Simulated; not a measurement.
# TiBr2: relaxation, part 3 of 3

The task, for TiBr2: relax the crystal.

DFT r2SCAN, scalar-relativistic, plane waves, PAW. Earlier steps stand in the parts before.

## Step 4: Changing settings: dr2_threshold 1.0e-11

The COD entry's cell or inner coordinates are ideal or old and differ from later refinements, so a difference from it is no clean test against experiment.

File input.yaml:

```yaml
crystal:
  lattice:
    - [3.8831002444, 0.0, 0.0]
    - [-1.9415501222, 3.3628634571, 0.0]
    - [0.0, 0.0, 6.4711429983]
  atoms:
    - { symbol: Ti, position: [0.0, 0.0, 0.0], spin: 1.69 }
    - { symbol: Br, position: [0.3333333333, 0.6666666667, 0.2327315769] }
    - { symbol: Br, position: [0.6666666667, 0.3333333333, 0.7672684231] }
basis:
  ecutwfc: 500
kpoints:
  mp_grid: { grid: [12, 12, 6] }
hamiltonian:
  xc: r2scan
scf:
  occupations: { method: gaussian, width: 0.1 }
  convergence: { dr2_threshold: 1.0e-11 }
output:
  forces: true
  eigenvalues: true
  stress: true
magnetization:
  spin_polarized: true
```

Command:

```sh
$ dft run input.yaml --threads 2 --pin off --max-ram 5120MiB --backend cpu --events-out ev --progress --plain --runs-dir out
```

What it wrote:

```text
Warning: RAYON_NUM_THREADS=2 ignored (pool sized by the plan → 2); use --threads N
Engine: dft, aarch64-unknown-linux-gnu
Pseudopotentials: kind: paw
Pseudopotential: Ti, paw, valence charge 12, recommended cutoff 500 eV (meta_gga), Ti.paw
Pseudopotential: Br, paw, valence charge 7, recommended cutoff 500 eV (meta_gga), Br.paw
Functional definition: r2SCAN
  parameter k0 = 0.174
  parameter k1 = 0.065
  parameter a1 = 4.9479
  exchange = r2scan_x(k0 = k0, k1 = k1, a1 = a1)
  correlation = r2scan_c
Crystal: 3 atoms, lattice volume = 84.502 Å³
Basis set: ecut = 500 eV, 2105 PW (Γ), exchange–correlation on 120×120×192 points (64 copies of the dense FFT grid, shifted against one another)
Bands: 18, of which v1, the nominal top of the filled ones, is band 13 counted from 1 (12 counted from 0)
Symmetry: 12 space group operations
Space group: P-3m1 (ITA 164), of the structure as read, at distance tolerance 4.4e-5 Å
Magnetic group: BNS 164.85 (UNI 1315), of the structure as read, at distance tolerance 4.4e-5 Å
k-points: 100 of 864
Non-local potential: Ti, projectors of the file, l = 0: 3, l = 1: 2, l = 2: 3, l = 3: 1
Non-local potential: Br, projectors of the file, l = 0: 2, l = 1: 2, l = 2: 2
PAW form: soft (Blöchl's): semilocal exchange-correlation on the pseudo side does not see the compensation charge
PAW frozen core: Ti, regenerated for the run's functional (the file was generated under x = pbe(κ = 0.804, μ = 0.2195149727645171), c = pbe(β = 0.06672455060314922))
PAW frozen core: Br, regenerated for the run's functional (the file was generated under x = pbe(κ = 0.804, μ = 0.2195149727645171), c = pbe(β = 0.06672455060314922))
PAW one-centre angular grid: Ti, 590 points (default); XC on 160 Gauss nodes
PAW one-centre angular grid: Br, 302 points (default); XC on 160 Gauss nodes
Initial density: superposition of atomic densities (chi_scale 0.1, normalization cell, long waves kept (reshape's long-wave potential 0.12 eV rms))
Starting moments: Σ|m| = 1.69 μB on 1 of 3 sites
Initial wavefunctions: pseudopotential atomic-orbital guess
Functional: x = r2scan, c = r2scan; τ floored in thin density (d = 2e-4 eV/Å³)
SCF iter   1: F=—  HF=-8094.879864 eV  |F-HF|=—  |Δ(HF+E_count)|=         —  Δρ=5.42e-2 (↑5.42e-2 ↓2.54e-2)  dr2=1.13e1  dr2_τ=5.41e-2  dr2_m=2.67e-1  M=2.000 μB ∫|m|=2.141 μB  β_m=1.00  ethr=3.10e-3  ⟨swp⟩=5.8  Hψ=18903  notcnv=0
Mixer restart at iter 1: flushing history
preconditioner: auto → Kerker (q_TF=auto, 2.242 Å⁻¹)  [metal: Δε(μ)=0.004 eV  Ē_g=8.297 eV  σ=0.100 eV  W_gap=0.02  n_scr=22 (ndim 8)  ℏωp=17.1 eV  f_vac=0.037  D(μ)=6.62/eV (n_scr^D=72)]
spin=Collinear: Kerker preconditioning applied to the charge; magnetization (m = ρ↑ − ρ↓) channel mixes plain (no charge-response kernel on spin).
SCF iter   2: F=—  HF=-8094.783020 eV  |F-HF|=—  |Δ(HF+E_count)|=   9.68e-2  Δρ=2.47e-2 (↑2.33e-2 ↓2.47e-2)  dr2=5.14e0  dr2_τ=8.99e-3  dr2_m=2.99e-2  M=2.000 μB ∫|m|=2.102 μB  β_m=1.00  ethr=3.10e-3  ⟨swp⟩=3.0  Hψ=9286  notcnv=0  defer=100  κ⁻¹=1.0e0(r=1)
SCF iter   3: F=—  HF=-8094.251338 eV  |F-HF|=—  |Δ(HF+E_count)|=   5.32e-1  Δρ=1.25e-2 (↑1.19e-2 ↓1.25e-2)  dr2=1.16e0  dr2_τ=3.05e-3  dr2_m=7.24e-3  M=2.000 μB ∫|m|=2.066 μB  β_m=1.00  ethr=3.10e-3  ⟨swp⟩=3.0  Hψ=8492  notcnv=0  defer=100  κ⁻¹=7.3e-2(r=2)
SCF iter   4: F=—  HF=-8094.127673 eV  |F-HF|=—  |Δ(HF+E_count)|=   1.24e-1  Δρ=1.02e-2 (↑7.22e-3 ↓1.02e-2)  dr2=4.74e-1  dr2_τ=2.92e-3  dr2_m=4.35e-3  M=2.000 μB ∫|m|=2.070 μB  β_m=1.00  ethr=3.10e-3  ⟨swp⟩=2.2  Hψ=6169  notcnv=0  defer=100  κ⁻¹=1.4e-2(r=3)
SCF iter   5: F=—  HF=-8094.173239 eV  |F-HF|=—  |Δ(HF+E_count)|=   4.56e-2  Δρ=4.36e-3 (↑3.65e-3 ↓4.36e-3)  dr2=1.13e-1  dr2_τ=7.20e-4  dr2_m=4.24e-3  M=2.000 μB ∫|m|=2.080 μB  β_m=1.00  ethr=1.82e-3  ⟨swp⟩=2.7  Hψ=7105  notcnv=0  defer=100  κ⁻¹=3.2e-3(r=4)
SCF iter   6: F=—  HF=-8094.185523 eV  |F-HF|=—  |Δ(HF+E_count)|=         —  Δρ=3.45e-3 (↑2.99e-3 ↓3.45e-3)  dr2=4.68e-2  dr2_τ=3.46e-4  dr2_m=3.14e-4  M=2.000 μB ∫|m|=2.072 μB  β_m=1.00  ethr=4.36e-4  ⟨swp⟩=3.0  Hψ=6816  notcnv=0  defer=100
Mixer restart at iter 6: flushing history
SCF iter   7: F=—  HF=-8094.189433 eV  |F-HF|=—  |Δ(HF+E_count)|=   3.91e-3  Δρ=2.45e-3 (↑2.37e-3 ↓2.45e-3)  dr2=3.52e-2  dr2_τ=1.87e-4  dr2_m=2.15e-5  M=2.000 μB ∫|m|=2.067 μB  β_m=1.00  ethr=1.80e-4  ⟨swp⟩=2.0  Hψ=4424  notcnv=0  defer=100  κ⁻¹=1.0e0(r=1)
SCF iter   8: F=—  HF=-8094.194862 eV  |F-HF|=—  |Δ(HF+E_count)|=   5.43e-3  Δρ=1.05e-3 (↑9.60e-4 ↓1.05e-3)  dr2=1.31e-2  dr2_τ=2.99e-5  dr2_m=7.22e-5  M=2.000 μB ∫|m|=2.059 μB  β_m=1.00  ethr=1.35e-4  ⟨swp⟩=2.5  Hψ=6947  notcnv=0  defer=100  κ⁻¹=8.1e-3(r=2)
SCF iter   9: F=—  HF=-8094.195358 eV  |F-HF|=—  |Δ(HF+E_count)|=   4.96e-4  Δρ=7.58e-4 (↑7.58e-4 ↓6.92e-4)  dr2=7.44e-3  dr2_τ=1.30e-5  dr2_m=1.25e-5  M=2.000 μB ∫|m|=2.064 μB  β_m=1.00  ethr=5.03e-5  ⟨swp⟩=1.0  Hψ=4397  notcnv=0  defer=99  κ⁻¹=3.5e-3(r=3)
SCF iter  10: F=—  HF=-8094.194787 eV  |F-HF|=—  |Δ(HF+E_count)|=   5.71e-4  Δρ=5.08e-4 (↑2.74e-4 ↓5.08e-4)  dr2=1.84e-3  dr2_τ=9.06e-6  dr2_m=1.99e-5  M=2.000 μB ∫|m|=2.065 μB  β_m=1.00  ethr=2.86e-5  ⟨swp⟩=2.7  Hψ=6477  notcnv=0  defer=100  κ⁻¹=1.5e-3(r=4)
SCF iter  11: F=—  HF=-8094.194322 eV  |F-HF|=—  |Δ(HF+E_count)|=   4.65e-4  Δρ=2.18e-4 (↑2.13e-4 ↓2.18e-4)  dr2=8.90e-5  dr2_τ=4.05e-6  dr2_m=2.51e-6  M=2.000 μB ∫|m|=2.062 μB  β_m=1.00  ethr=7.08e-6  ⟨swp⟩=2.0  Hψ=4975  notcnv=0  defer=100  κ⁻¹=2.0e-4(r=5)
SCF iter  12: F=—  HF=-8094.194492 eV  |F-HF|=—  |Δ(HF+E_count)|=   1.70e-4  Δρ=1.38e-4 (↑1.38e-4 ↓1.31e-4)  dr2=3.63e-5  dr2_τ=1.72e-6  dr2_m=1.55e-7  M=2.000 μB ∫|m|=2.062 μB  β_m=1.00  ethr=3.42e-7  ⟨swp⟩=2.3  Hψ=6071  notcnv=0  defer=99  κ⁻¹=1.8e-4(r=6)
SCF iter  13: F=—  HF=-8094.194597 eV  |F-HF|=—  |Δ(HF+E_count)|=   1.05e-4  Δρ=5.00e-5 (↑5.00e-5 ↓3.68e-5)  dr2=3.99e-6  dr2_τ=7.20e-8  dr2_m=5.08e-7  M=2.000 μB ∫|m|=2.063 μB  β_m=1.00  ethr=1.39e-7  ⟨swp⟩=2.4  Hψ=5609  notcnv=0  defer=100  κ⁻¹=8.7e-5(r=7)
SCF iter  14: F=—  HF=-8094.194601 eV  |F-HF|=—  |Δ(HF+E_count)|=   3.39e-6  Δρ=2.08e-5 (↑1.99e-5 ↓2.08e-5)  dr2=1.17e-6  dr2_τ=1.99e-8  dr2_m=2.11e-8  M=2.000 μB ∫|m|=2.063 μB  β_m=1.00  ethr=1.53e-8  ⟨swp⟩=2.3  Hψ=5983  notcnv=0  defer=100  κ⁻¹=1.4e-5(r=8)
SCF iter  15: F=—  HF=-8094.194602 eV  |F-HF|=—  |Δ(HF+E_count)|=   1.50e-6  Δρ=1.22e-5 (↑1.22e-5 ↓1.06e-5)  dr2=4.50e-7  dr2_τ=9.21e-9  dr2_m=1.02e-8  M=2.000 μB ∫|m|=2.062 μB  β_m=1.00  ethr=4.50e-9  ⟨swp⟩=2.0  Hψ=5008  notcnv=0  defer=100  κ⁻¹=3.2e-6(r=8)
SCF iter  16: F=—  HF=-8094.194603 eV  |F-HF|=—  |Δ(HF+E_count)|=   8.87e-7  Δρ=4.63e-6 (↑4.61e-6 ↓4.63e-6)  dr2=5.74e-8  dr2_τ=7.86e-10  dr2_m=2.21e-9  M=2.000 μB ∫|m|=2.062 μB  β_m=1.00  ethr=1.73e-9  ⟨swp⟩=2.0  Hψ=5899  notcnv=0  defer=100  κ⁻¹=4.5e-6(r=8)
SCF iter  17: F=—  HF=-8094.194603 eV  |F-HF|=—  |Δ(HF+E_count)|=   2.79e-8  Δρ=3.71e-6 (↑3.71e-6 ↓3.33e-6)  dr2=2.20e-8  dr2_τ=6.42e-10  dr2_m=1.58e-10  M=2.000 μB ∫|m|=2.062 μB  β_m=1.00  ethr=2.21e-10  ⟨swp⟩=2.1  Hψ=5042  notcnv=0  defer=100  κ⁻¹=7.8e-7(r=8)
SCF iter  18: F=—  HF=-8094.194603 eV  |F-HF|=—  |Δ(HF+E_count)|=   3.78e-8  Δρ=1.36e-6 (↑1.36e-6 ↓1.11e-6)  dr2=2.48e-9  dr2_τ=1.77e-10  dr2_m=1.45e-10  M=2.000 μB ∫|m|=2.062 μB  β_m=1.00  ethr=8.46e-11  ⟨swp⟩=2.0  Hψ=6063  notcnv=0  defer=100  κ⁻¹=3.3e-7(r=8)
SCF iter  19: F=—  HF=-8094.194603 eV  |F-HF|=—  |Δ(HF+E_count)|=   9.47e-9  Δρ=5.07e-7 (↑4.99e-7 ↓5.07e-7)  dr2=4.14e-10  dr2_τ=4.13e-11  dr2_m=7.86e-12  M=2.000 μB ∫|m|=2.062 μB  β_m=1.00  ethr=9.55e-12  ⟨swp⟩=2.0  Hψ=6158  notcnv=0  defer=100  κ⁻¹=3.4e-6(r=8)
SCF iter  20: F=—  HF=-8094.194603 eV  |F-HF|=—  |Δ(HF+E_count)|=   1.09e-9  Δρ=2.94e-7 (↑2.94e-7 ↓2.92e-7)  dr2=1.92e-10  dr2_τ=1.15e-11  dr2_m=1.88e-12  M=2.000 μB ∫|m|=2.062 μB  β_m=1.00  ethr=1.59e-12  ⟨swp⟩=2.4  Hψ=5843  notcnv=0  defer=100  κ⁻¹=1.3e-6(r=8)
SCF iter  21: F=—  HF=-8094.194603 eV  |F-HF|=—  |Δ(HF+E_count)|=  3.87e-10  Δρ=1.39e-7 (↑1.35e-7 ↓1.39e-7)  dr2=8.62e-11  dr2_τ=6.16e-13  dr2_m=5.92e-13  M=2.000 μB ∫|m|=2.062 μB  β_m=1.00  ethr=1.00e-12  ⟨swp⟩=2.5  Hψ=5798  notcnv=0  defer=100  κ⁻¹=3.6e-6(r=8)
SCF iter  22: F=—  HF=-8094.194603 eV  |F-HF|=—  |Δ(HF+E_count)|=  7.28e-11  Δρ=8.56e-8 (↑8.56e-8 ↓7.27e-8)  dr2=2.22e-11  dr2_τ=4.37e-13  dr2_m=8.26e-13  M=2.000 μB ∫|m|=2.062 μB  β_m=1.00  ethr=1.00e-12  ⟨swp⟩=2.2  Hψ=4509  notcnv=0  defer=100  κ⁻¹=6.4e-6(r=8)
SCF iter  23: F=—  HF=-8094.194603 eV  |F-HF|=—  |Δ(HF+E_count)|=  4.73e-11  Δρ=4.10e-8 (↑4.10e-8 ↓3.88e-8)  dr2=4.88e-12  dr2_τ=1.19e-13  dr2_m=9.87e-14  M=2.000 μB ∫|m|=2.062 μB  β_m=1.00  ethr=1.00e-12  ⟨swp⟩=1.1  Hψ=3615  notcnv=0  defer=100  κ⁻¹=2.9e-6(r=8)
SCF iter  24: F=-8094.194603 eV  HF=-8094.194603 eV  |F-HF|=3.64e-12  |Δ(HF+E_count)|=  1.82e-12  Δρ=2.47e-8 (↑2.47e-8 ↓2.42e-8)  dr2=1.97e-12  dr2_τ=4.15e-14  dr2_m=3.12e-14  M=2.000 μB ∫|m|=2.062 μB  ethr=1.00e-12  ⟨swp⟩=7.8  Hψ=17543  notcnv=0
SCF 1 converged in 24 iterations: F = -8094.194603 eV  dr2 = 1.97e-12
Symmetry: 4 space group operations
k-points: 242 of 864
Initial density: read from a saved state, or passed on in memory by an earlier SCF of this step, an earlier step, the calling program or the single point that the run made first
Starting moments: Σ|m| = 1.69 μB on 1 of 3 sites; this step starts from the density that it was given
Initial wavefunctions: those read from a saved state, or passed on in memory by an earlier step or the calling program
iter 1 solved again at ethr=1.00e-12 eV; its pass at ethr=3.85e-6 eV (dr2=3.72e-12 eV) is discarded
SCF iter   1: F=—  HF=-8094.194603 eV  |F-HF|=—  |Δ(HF+E_count)|=         —  Δρ=7.14e-8 (↑7.14e-8 ↓2.46e-8)  dr2=3.71e-12  dr2_τ=1.48e-13  dr2_m=8.61e-13  M=2.000 μB ∫|m|=2.062 μB  ethr=1.00e-12  ⟨swp⟩=1.0  Hψ=51124  notcnv=0
preconditioner: auto → Resta (q_TF=auto, 2.242 Å⁻¹)  ε∞=4.0  [insulator: Δε(μ)=0.581 eV  Ē_g=9.890 eV  σ=0.100 eV  W_gap=1.00  n_scr=22 (ndim 8)  ℏωp=17.1 eV  f_vac=0.083  D(μ)=0.00/eV (n_scr^D=0)  ε∞_Penn≈4.0]
spin=Collinear: Resta preconditioning applied to the charge; magnetization (m = ρ↑ − ρ↓) channel mixes plain (no charge-response kernel on spin).
SCF iter   2: F=—  HF=-8094.155614 eV  |F-HF|=—  |Δ(HF+E_count)|=   3.90e-2  Δρ=4.87e-3 (↑4.87e-3 ↓3.25e-3)  dr2=7.99e-2  dr2_τ=6.97e-4  dr2_m=5.68e-3  M=2.000 μB ∫|m|=2.074 μB  ethr=3.85e-6  ⟨swp⟩=1.0  Hψ=59055  notcnv=0
SCF iter   3: F=—  HF=-8094.147241 eV  |F-HF|=—  |Δ(HF+E_count)|=   8.37e-3  Δρ=1.45e-3 (↑1.45e-3 ↓7.68e-4)  dr2=3.12e-3  dr2_τ=6.74e-5  dr2_m=2.23e-4  M=2.000 μB ∫|m|=2.064 μB  ethr=5.22e-6  ⟨swp⟩=1.0  Hψ=33199  notcnv=0
an SCF along what the orbitals of the run's state read of its open shells (or to have them read: on a GPU, or by another smearing), with 8 of the crystal's symmetry operations given up (242 k-points in place of 100), reached no lower state that the run goes on to. This is no proof of a minimum
this state was not tested for a lower state beside it, because the mixer in use, unlike msr1, does not test its closes by its own steps (another_mixer; see scf.mixing.algorithm and scf.lower_state_search)
SCF converged after 24 iterations
Magnetization: 2.0000 μB (14.0000 up, 12.0000 down)
Absolute magnetization: 2.0611 μB (∫|ρ↑−ρ↓|, with the PAW one-centre terms)
Spin contamination: 0.0064 ħ² per cell (⟨S²⟩ above its minimum at these occupations)
Per-site moments (μB) at R_I (Å): [(1.61474054745788, 1.114079206735149), (0.002142282449132263, 1.1140792067351493), (0.002142282449132243, 1.114079206735149)]
Free energy (F): -8094.194603 eV
Harris-Foulkes:  -8094.194603 eV  (|F-HF|=3.64e-12)
Internal energy: -8094.194603 eV  (E = F + TS)
E sigma→0 (E₀):  -8094.194603 eV
Entropy (-TS):   -0.000000 eV (-0.000 meV/atom)
Fermi energy:    6.556713 eV
--- Per-component energies (eV) ---
  E_band       = -290.906593
  E_kinetic    = 541.142173
  E_local      = -2030.063076  (includes V_loc(G=0)·N_el)
  E_nonlocal   = 153.605570
  E_hartree    = 795.514479
  E_xc         = -594.562805
  E_vxc        = -361.413332  (∫ρ·V_xc dr)
  E_paw        = -5600.369760  (= ΣΔE_a)
  E_vpaw       = -205.704643  (= ΣTr[D̂ρ^β])
  E_aug_tail   = 0.000099  (compensation charges beyond the density's cutoff)
  E_vtau       = 20.497686  (kinetic-family band-sum trace: ∫τ·v_τ [+ j·A + Jᵃ·Aᵃ] dr)
  E_ewald      = -1358.891439
  E_core_change = -0.569845  (= ΣΔE_core)
  E_smearing   = -0.000000  (= −TS)
  E_closure    = -0.000000  (closes the sum)
  Σ components = -8094.194603   (vs F -8094.194603, Δ=0.00e0)
--- Forces (eV/Å), atoms counted from 1 ---
  atom   1  Ti     0.00000000    -0.00000000     0.00000000
  atom   2  Br     0.00000000     0.00000000    -0.00505279
  atom   3  Br     0.00000000    -0.00000000     0.00505279
  max |Σ_I F_I| component: 4.93e-31 eV/Å
--- Stress (GPa, compression-positive) ---
       -0.028893       0.000000      -0.000000
       -0.000000      -0.028893      -0.000000
       -0.000000      -0.000000      -0.026020
  P = ⅓ Tr σ = -0.0279 GPa (-0.279 kbar)
--- Band table (eV; the first three rows and the last of 200) ---
  k-point 0 ↑: bands = ["-53.7309", "-29.1224", "-29.0391", "-29.0391", "-11.3433", "-10.7220", "-0.3132", "1.5839", "1.5839", "2.6890", "2.6890", "2.7429", "5.3979", "5.3979", "6.8312", "8.3664", "8.3664", "8.5588"]
  k-point 1 ↑: bands = ["-53.7309", "-29.1224", "-29.0392", "-29.0392", "-11.3230", "-10.7475", "-0.1947", "1.5934", "1.5934", "2.5053", "2.6735", "2.6735", "5.3962", "5.3962", "6.8418", "8.3886", "8.3886", "8.8557"]
  k-point 2 ↑: bands = ["-53.7309", "-29.1224", "-29.0392", "-29.0392", "-11.2761", "-10.8047", "0.1059", "1.6133", "1.6133", "1.9939", "2.6418", "2.6418", "5.3929", "5.3929", "6.8536", "8.4336", "8.4336", "9.5291"]
  k-point 99 ↓: bands = ["-51.9031", "-27.5678", "-26.9749", "-26.9749", "-10.6582", "-10.6582", "0.4222", "0.4222", "0.4881", "1.1729", "1.8900", "1.8900", "8.0292", "8.9909", "8.9909", "9.3929", "9.3929", "12.4247"]
```

Wall time 100 s (2 threads of Arm Neoverse V2, shared host); peak memory 2.1 GiB.

```
    run     ending  energy change  pressure (GPa)  gap (eV)  abs. moment (μB)  force (eV/Å)  cycles     time
 step 3  converged              0             0.0      0.58              2.06          0.01       -  2.5 min
variant  converged   0.0 meV/atom             0.0      0.58              2.06          0.01      24    100 s
```

The changed convergence setting doesn't alter the result here (within 0.5 meV/atom).

## Step 5: Second relaxation

File input.yaml:

```yaml
crystal:
  lattice:
    - [3.8831002444, 0.0, 0.0]
    - [-1.9415501222, 3.3628634571, 0.0]
    - [0.0, 0.0, 6.4711429983]
  atoms:
    - { symbol: Ti, position: [0.0, 0.0, 0.0], spin: 1.78 }
    - { symbol: Br, position: [0.3333333333, 0.6666666667, 0.2327315769] }
    - { symbol: Br, position: [0.6666666667, 0.3333333333, 0.7672684231] }
basis:
  ecutwfc: 500
kpoints:
  mp_grid: { grid: [12, 12, 6] }
hamiltonian:
  xc: r2scan
scf:
  occupations: { method: gaussian, width: 0.02 }
output:
  forces: true
  stress: true
  eigenvalues: true
  populations: true
  write_density: true
  write_potential: true
  elf: true
  volumetric_format: npy
magnetization:
  spin_polarized: true
relax:
  adjacent_minimum: "off"
  f_tol: 0.02
  max_steps: 70
  cell: { stress_tol: 0.1 }
```

Command:

```sh
$ dft run input.yaml --threads 2 --pin off --max-ram 5120MiB --backend cpu --events-out ev --progress --plain --runs-dir out
```

What it wrote, shortened:

```text
Warning: RAYON_NUM_THREADS=2 ignored (pool sized by the plan → 2); use --threads N
[...]
[... 4 set-up lines as earlier in the session ...]
[...]
Crystal: 3 atoms, lattice volume = 84.502 Å³
[...]
    - [3.8831002444046403, 0.0, 0.0]
    - [-1.9415501222023201, 3.3628634570959814, 0.0]
    - [0.0, 0.0, 6.4711429983]
  atoms:
    - { symbol: Ti, position: [0.0, 0.0, 0.0] }
    - { symbol: Br, position: [0.33333333333333326, 0.6666666666666665, 0.2327315769] }
    - { symbol: Br, position: [0.6666666666666665, 0.33333333333333326, 0.7672684231000001] }
--- Löwdin populations: 3 sites ---
  site symbol       q [e]    m [muB]
     0     Ti     11.2558     1.9921
     1     Br      7.3177    -0.0113
     2     Br      7.3177    -0.0113
  spilling = 0.004184 (of n_electrons = 26.000000)
```

Run time: 54 s. Hardware: 2 threads of Arm Neoverse V2, shared host; peak memory 0.8 GiB.

The steps of the relaxation:

| step | energy from step 1 (eV/cell) | largest force component (eV/Å) | pressure (GPa) | volume (Å³) |
| --- | --- | --- | --- | --- |
| 1 | 0.0000 | 0.0051 | -0.03 | 84.50 |
| 2 | 0.0000 | 0.0051 | -0.03 | 84.50 |

Step 1 is the start. Step 2 repeats the geometry before it on a plane-wave basis chosen anew for that cell, so its energy need not be comparable with the rows above.

|  | before | after | change |
| --- | --- | --- | --- |
| a (Å) | 3.883 | 3.883 | 0.0 % |
| b (Å) | 3.883 | 3.883 | 0.0 % |
| c (Å) | 6.471 | 6.471 | 0.0 % |
| volume (Å³/atom) | 28.17 | 28.17 | 0.0 % |
| shortest distance (Å) | 2.701 | 2.701 | 0.0 % |
| space group (0.01 Å) | P-3m1 | P-3m1 | same |

Forces and stress were held to the start's 12 operations: a distortion of lower symmetry was not tested.

Site by site:

```
atom  moment in the atom's sphere (μB)  Löwdin electrons
 Ti1                              1.61             11.26
 Br2                              0.00              7.32
 Br3                              0.00              7.32
```

Density in a lattice plane of the grid's cell (edges 3.88 and 6.47 Å, at 0.000 of the third edge), which holds Ti.

Ten even steps from ' ' (0.00 e/Å³) to '@' (10.27 e/Å³):
```
##**::                  ::**
::..                      ..
                            
                            
                            
                            
                            
                            
                            
                            
                            
                            
                            
                            
                            
                            
                            
::..                      ..
##**::                  ::**
@@%%==                  ==%%
```
Columns run along the first of these edges and rows up along the second, over one cell in 14 and 20 even steps from the bottom left corner. Atoms in the plane (fractional): Ti at (0.00, 0.00).

ELF in the same plane.

Ten even steps from '0' (0.00) to '9' (0.79):
```
36841122211486
66521456541256
11114788874111
00136899986310
00147999997410
00137899987310
00025788875200
00012455542100
00000001000000
00000000000000
00000001000000
00012455542100
00025788875200
00137899987310
00147999997410
00136899986310
11114788874111
66521456541256
36841122211486
02741001001472
```
Columns run along the first of these edges and rows up along the second, over one cell in 14 and 20 even steps from the bottom left corner. Atoms in the plane (fractional): Ti at (0.00, 0.00).

Both are smooth fields of the valence electrons: close to the nuclei they are not physical.

Spin density (up less down) in a lattice plane of the grid's cell (edges 3.88 and 6.47 Å, at 0.000 of the third edge), which holds Ti.

Values in e/Å³, 12 rows by 8 columns:
```
0.23 0.31 0.08 0.02 0.00 0.02 0.08 0.31
0.01 0.04 0.03 0.01 0.00 0.01 0.03 0.04
0.01 0.01 0.01 0.00 0.00 0.00 0.01 0.01
0.00 0.00 0.00 0.00 0.00 0.00 0.00 0.00
0.00 0.00 0.00 0.00 0.00 0.00 0.00 0.00
0.00 0.00 0.00 0.00 0.00 0.00 0.00 0.00
0.00 0.00 0.00 0.00 0.00 0.00 0.00 0.00
0.00 0.00 0.00 0.00 0.00 0.00 0.00 0.00
0.01 0.01 0.01 0.00 0.00 0.00 0.01 0.01
0.01 0.04 0.03 0.01 0.00 0.01 0.03 0.04
0.23 0.31 0.08 0.02 0.00 0.02 0.08 0.31
1.56 0.73 0.10 0.02 0.01 0.02 0.10 0.73
```
Columns run along the first of these edges and rows up along the second, over one cell in 8 and 12 even steps from the bottom left corner. Atoms in the plane (fractional): Ti at (0.00, 0.00).

Outside the cores ELF peaks at 0.90 in the shell around Br, 0.9 Å from Br.

## Step 6: Summary of results

What follows sums up all 3 parts. Changes of volume or cell count from the first structure of part 1.

```
                                                               quantity                                                                       value
                                                           relaxed cell  a = 3.883 Å, b = 3.883 Å, c = 6.471 Å, α = 90.00°, β = 90.00°, γ = 120.00°
                                                   space group (0.01 Å)                                                             P-3m1 (No. 164)
                                                                 volume                                                               28.17 Å³/atom
formation energy (elements from runs with the same settings, not shown)                                                               -1.37 eV/atom
                                                           total moment                                                                2.00 μB/cell
                step 4, run with dr2_threshold 1.0e-11 (against step 3)                                                                0.0 meV/atom
```

Relaxation raised the volume by 14.1 %. The shape changed too: the edges of the input's cell moved by +7.0, +7.0, -0.3 %. Other magnetic orders or occupations could lie lower; they were not searched in full. Layers here are held mostly by dispersion, which this level lacks, so their spacing and the stiffness across them are unreliable there.
